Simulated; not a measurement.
# CdPd (P4/mmm): convergence with wavefunction cutoff

Aim: find how far wavefunction cutoff must go before the results for CdPd settle, at r2SCAN. This setting moves, with any that are tied to it; all else stays.

Program: an electronic-structure code. These are calculated values, not measurements. Logs are shortened: lines on timing, memory, paths and dates and some standing lists are left out, and cuts for length are marked.

## 1. The structure

The structure is tetragonal, space group P4/mmm (No. 123). Conventional cell: a = 3.028 Å, b = 3.028 Å, c = 3.631 Å, α = 90.00°, β = 90.00°, γ = 90.00°. Cd (site symmetry 4/mmm) is surrounded by 8 Pd at 2.81 Å and 4 Cd at 3.03 Å. Pd (site symmetry 4/mmm) has 8 Cd at 2.81 Å and 4 Pd at 3.03 Å as nearest neighbours.

## 2. With wavefunction cutoff 200 eV

The input, input.yaml:

```yaml
crystal:
  lattice:
    - [3.0276, 0.0, 0.0]
    - [0.0, 3.0276, 0.0]
    - [0.0, 0.0, 3.631]
  atoms:
    - { symbol: Cd, position: [0.0, 0.0, 0.0] }
    - { symbol: Pd, position: [0.5, 0.5, 0.5] }
hamiltonian:
  xc: r2scan
  pseudopotentials: { kind: paw_fr }
magnetization:
  noncollinear: true
  spin_orbit: true
kpoints:
  mp_grid: { grid: [7, 7, 6] }
scf:
  occupations: { method: fermi_dirac, width: 0.1 }
output:
  forces: true
  stress: true
  eigenvalues: true
basis:
  ecutwfc: "200 eV"
```

Potentials or basis: built-in PAW.

The run is started by

```bash
$ dft run input.yaml --threads 2 --pin off --max-ram 5632MiB --backend cpu --events-out ev --progress --plain --runs-dir out
```

Standard output:

```text
Warning: basis.ecutwfc = 200 eV is below the records' recommended 500 eV, and the density's cutoff is lower with it unless basis.ecutrho_ratio is high enough to keep the records' density cutoff: compare with a run at a higher cutoff
Warning: RAYON_NUM_THREADS=2 ignored (pool sized by the plan → 2); use --threads N
Engine: dft, x86_64-unknown-linux-gnu
Pseudopotentials: kind: paw_fr
Pseudopotential: Cd, paw_fr, valence charge 20, recommended cutoff 500 eV (meta_gga), Cd.paw#standard-fr
Pseudopotential: Pd, paw_fr, valence charge 18, recommended cutoff 500 eV (meta_gga), Pd.paw#standard-fr
Functional definition: r2SCAN
  parameter k0 = 0.174
  parameter k1 = 0.065
  parameter a1 = 4.9479
  exchange = r2scan_x(k0 = k0, k1 = k1, a1 = a1)
  correlation = r2scan_c
non-collinear run that drives no moment, with spin-orbit: no starting moment large enough to seed its density (crystal.atoms[].spin), no starting occupations that ask for one, no magnetisation constraint and no magnetic field, so the semilocal B_xc is pinned to zero
Crystal: 2 atoms, lattice volume = 33.283 Å³
Basis set: ecut = 200 eV, 221 PW (Γ), exchange–correlation on 60×60×72 points (64 copies of the dense FFT grid, shifted against one another)
Bands: 46, of which v1, the nominal top of the filled ones, is band 38 counted from 1 (37 counted from 0)
Symmetry: 16 space group operations + 16 with time reversal
[... 41 lines left out ...]
  E_nonlocal   = 178.001405
  E_hartree    = 1930.896805
  E_xc         = -345.339766
  E_vxc        = -503.038627  (∫ρ·V_xc dr)
  E_paw        = -7839.934269  (= ΣΔE_a)
  E_vpaw       = -893.718696  (= ΣTr[D̂ρ^β])
  E_aug_tail   = 0.013879  (compensation charges beyond the density's cutoff)
  E_vtau       = 35.952608  (kinetic-family band-sum trace: ∫τ·v_τ [+ j·A + Jᵃ·Aᵃ] dr)
  E_ewald      = -5889.015659
  E_core_change = -1.017747  (= ΣΔE_core)
  E_smearing   = -0.019756  (= −TS)
  E_closure    = -0.000000  (closes the sum)
  Σ components = -15214.500338   (vs F -15214.500338, Δ=0.00e0)
--- Forces (eV/Å), atoms counted from 1 ---
  atom   1  Cd     0.00000000     0.00000000     0.00000000
  atom   2  Pd     0.00000000    -0.00000000     0.00000000
  max |Σ_I F_I| component: 9.47e-29 eV/Å
--- Stress (GPa, compression-positive) ---
        3.669280       0.000000       0.000000
        0.000000       3.669280       0.000000
        0.000000       0.000000     -15.135508
  P = ⅓ Tr σ = -2.5990 GPa (-25.990 kbar)
--- Band table (eV; the first three rows and the last of 40) ---
  k-point 0: bands = ["-90.6295", "-90.6295", "-70.8238", "-70.8238", "-54.3609", "-54.3609", "-48.4619", "-48.4619", "-48.4391", "-48.4391", "-38.0340", "-38.0340", "-33.5436", "-33.5436", "-33.4677", "-33.4677", "7.1015", "7.1015", "7.3570", "7.3570", "8.3649", "8.3649", "8.5137", "8.5137", "9.1298", "9.1298", "9.7073", "9.7073", "14.4450", "14.4450", "14.9033", "14.9033", "15.9461", "15.9461", "16.1032", "16.1032", "16.8115", "16.8115", "21.9359", "21.9359", "27.1378", "27.1378", "27.5984", "27.5984", "27.7550", "27.7550"]
  k-point 1: bands = ["-90.5676", "-90.5676", "-70.8214", "-70.8214", "-54.2914", "-54.2914", "-48.3872", "-48.3872", "-48.3729", "-48.3729", "-37.9385", "-37.9385", "-33.4253", "-33.4253", "-33.3989", "-33.3989", "7.3243", "7.3243", "7.7161", "7.7161", "8.5728", "8.5728", "8.6722", "8.6722", "9.1753", "9.1753", "10.0996", "10.0996", "14.4639", "14.4639", "14.9447", "14.9447", "16.0170", "16.0170", "16.1790", "16.1790", "16.8121", "16.8121", "20.0274", "20.0274", "27.8899", "27.8899", "28.3836", "28.3836", "30.7057", "30.7057"]
  k-point 2: bands = ["-90.6145", "-90.6145", "-70.8238", "-70.8238", "-54.3382", "-54.3382", "-48.4463", "-48.4463", "-48.4084", "-48.4084", "-38.0025", "-38.0025", "-33.4782", "-33.4782", "-33.4762", "-33.4762", "7.1640", "7.1640", "7.7240", "7.7240", "8.5994", "8.5994", "8.6710", "8.6710", "9.0886", "9.0886", "11.3127", "11.3127", "14.0463", "14.0463", "14.4011", "14.4011", "15.7580", "15.7580", "15.9580", "15.9580", "16.6954", "16.6954", "17.4921", "17.4921", "29.6883", "29.6883", "30.1919", "30.1919", "32.7042", "32.7042"]
  k-point 39: bands = ["-90.5508", "-90.5508", "-70.8136", "-70.8136", "-54.2735", "-54.2735", "-48.3983", "-48.3983", "-48.3369", "-48.3369", "-37.9216", "-37.9216", "-33.4594", "-33.4594", "-33.3575", "-33.3575", "7.8621", "7.8621", "7.9852", "7.9852", "8.4403", "8.4403", "9.0136", "9.0136", "9.5637", "9.5637", "14.0779", "14.0779", "14.1896", "14.1896", "14.3698", "14.3698", "16.4287", "16.4287", "17.3947", "17.3947", "21.7671", "21.7671", "22.6228", "22.6228", "23.7340", "23.7340", "24.5281", "24.5281", "24.8554", "24.8554"]
```

It took 23 s on 2 threads of Intel Xeon at 2.50GHz (Skylake/Cascade Lake), shared host; peak memory 0.43 GiB.

What came out:

| Property | Result |
| --- | --- |
| Free energy | -15214.5003 eV |
| Pressure | -2.6 GPa |
| Band gap on the k mesh | none (metal or under the smearing width) |

## 3. With wavefunction cutoff 250 eV

Edit input.yaml of step 2 so:

```diff
@@ -23,2 +23,2 @@
 basis:
-  ecutwfc: "200 eV"
+  ecutwfc: "250 eV"
```

Potentials or basis: built-in PAW.

The run is started by

```bash
$ dft run input.yaml --threads 2 --pin off --max-ram 5632MiB --backend cpu --events-out ev --progress --plain --runs-dir out
```

Run time: 24 s. Hardware: 2 threads of Intel Xeon at 2.50GHz (Skylake/Cascade Lake), shared host; peak memory 0.45 GiB.

What came out:

| Item | Value |
| --- | --- |
| Free energy | -15236.1624 eV |
| Pressure | 5.3 GPa |
| Band gap on the k mesh | none (metal or under the smearing width) |

## 4. With wavefunction cutoff 300 eV

Edit input.yaml of step 3 so:

```diff
@@ -23,2 +23,2 @@
 basis:
-  ecutwfc: "250 eV"
+  ecutwfc: "300 eV"
```

The run is started by

```bash
$ dft run input.yaml --threads 2 --pin off --max-ram 5632MiB --backend cpu --events-out ev --progress --plain --runs-dir out
```

Wall time 25 s (2 threads of Intel Xeon at 2.50GHz (Skylake/Cascade Lake), shared host); peak memory 0.47 GiB.

Results:

- Free energy: -15239.1852 eV
- Pressure: 1.6 GPa
- Band gap on the k mesh: none (metal or under the smearing width)

## 5. With wavefunction cutoff 350 eV

Edit input.yaml of step 4 so:

```diff
@@ -23,2 +23,2 @@
 basis:
-  ecutwfc: "300 eV"
+  ecutwfc: "350 eV"
```

The run is started by

```bash
$ dft run input.yaml --threads 2 --pin off --max-ram 5632MiB --backend cpu --events-out ev --progress --plain --runs-dir out
```

Run time: 29 s. Hardware: 2 threads of Intel Xeon at 2.50GHz (Skylake/Cascade Lake), shared host; peak memory 0.5 GiB.

What came out:

* Free energy: -15239.4741 eV
* Pressure: 2.0 GPa
* Band gap on the k mesh: none (metal or under the smearing width)

## 6. With wavefunction cutoff 400 eV

Edit input.yaml of step 5 so:

```diff
@@ -23,2 +23,2 @@
 basis:
-  ecutwfc: "350 eV"
+  ecutwfc: "400 eV"
```

Potentials or basis: built-in PAW.

The run is started by

```bash
$ dft run input.yaml --threads 2 --pin off --max-ram 5632MiB --backend cpu --events-out ev --progress --plain --runs-dir out
```

Run time: 31 s. Hardware: 2 threads of Intel Xeon at 2.50GHz (Skylake/Cascade Lake), shared host; peak memory 0.51 GiB.

Results (log left out):

```yaml
Free_energy: -15239.4899 eV
Pressure: 2.0 GPa
Band_gap_on_the_k_mesh: none (metal or under the smearing width)
```

## 7. With wavefunction cutoff 450 eV

Edit input.yaml of step 6 so:

```diff
@@ -23,2 +23,2 @@
 basis:
-  ecutwfc: "400 eV"
+  ecutwfc: "450 eV"
```

The run is started by

```bash
$ dft run input.yaml --threads 2 --pin off --max-ram 5632MiB --backend cpu --events-out ev --progress --plain --runs-dir out
```

Run time: 42 s. Hardware: 2 threads of Intel Xeon at 2.50GHz (Skylake/Cascade Lake), shared host; peak memory 0.56 GiB.

Results (log left out):

```yaml
Free_energy: -15239.4997 eV
Pressure: 2.0 GPa
Band_gap_on_the_k_mesh: none (metal or under the smearing width)
```

## 8. With wavefunction cutoff 500 eV

Edit input.yaml of step 7 so:

```diff
@@ -23,2 +23,2 @@
 basis:
-  ecutwfc: "450 eV"
+  ecutwfc: "500 eV"
```

The run is started by

```bash
$ dft run input.yaml --threads 2 --pin off --max-ram 5632MiB --backend cpu --events-out ev --progress --plain --runs-dir out
```

Run time: 43 s. Hardware: 2 threads of Intel Xeon at 2.50GHz (Skylake/Cascade Lake), shared host; peak memory 0.57 GiB.

It converged, with:

- Free energy: -15239.5086 eV
- Pressure: 2.0 GPa
- Band gap on the k mesh: none (metal or under the smearing width)

## 9. With wavefunction cutoff 600 eV

Edit input.yaml of step 8 so:

```diff
@@ -23,2 +23,2 @@
 basis:
-  ecutwfc: "500 eV"
+  ecutwfc: "600 eV"
```

Potentials or basis: built-in PAW.

The run is started by

```bash
$ dft run input.yaml --threads 2 --pin off --max-ram 5632MiB --backend cpu --events-out ev --progress --plain --runs-dir out
```

Wall time 44 s (2 threads of Intel Xeon at 2.50GHz (Skylake/Cascade Lake), shared host); peak memory 0.62 GiB.

Results (log left out):

```
Free energy            : -15239.5152 eV
Pressure               : 2.0 GPa
Band gap on the k mesh : none (metal or under the smearing width)
```

## 10. With wavefunction cutoff 800 eV

Edit input.yaml of step 9 so:

```diff
@@ -23,2 +23,2 @@
 basis:
-  ecutwfc: "600 eV"
+  ecutwfc: "800 eV"
```

The run is started by

```bash
$ dft run input.yaml --threads 2 --pin off --max-ram 5632MiB --backend cpu --events-out ev --progress --plain --runs-dir out
```

Run time: 66 s. Hardware: 2 threads of Intel Xeon at 2.50GHz (Skylake/Cascade Lake), shared host; peak memory 0.76 GiB.

The run converged. Its results:

```
Free energy            : -15239.5184 eV
Pressure               : 2.0 GPa
Band gap on the k mesh : none (metal or under the smearing width)
```

## 11. The series at a glance

```
wavefunction cutoff  energy less the tightest run, at zero smearing (meV/atom)  pressure (GPa)  SCF cycles  CPU time (s)  peak memory (GiB)
             200 eV                                                   12508.07           -2.60           9            19               0.43
             250 eV                                                    1678.06            5.35           9            20               0.45
             300 eV                                                     166.64            1.62           9            25               0.47
             350 eV                                                      22.11            1.99           9            28                0.5
             400 eV                                                      14.24            1.99           9            29               0.51
             450 eV                                                       9.31            2.01           9            43               0.56
             500 eV                                                       4.90            2.02           9            46               0.57
             600 eV                                                       1.57            2.00           9            54               0.62
             800 eV                                                       0.00            1.99           9            81               0.76
```

Against the tightest run, the pressure stays within 0.1 GPa from 350 eV on. Not settled before the last step: the energy (to 1 meV/atom). The tightest run that finished is the yardstick and may itself not be fully converged.

Caveats: the PAW data sets come from PBE, with cores solved anew for the run's functional, which leaves a small shift of forces and pressure.
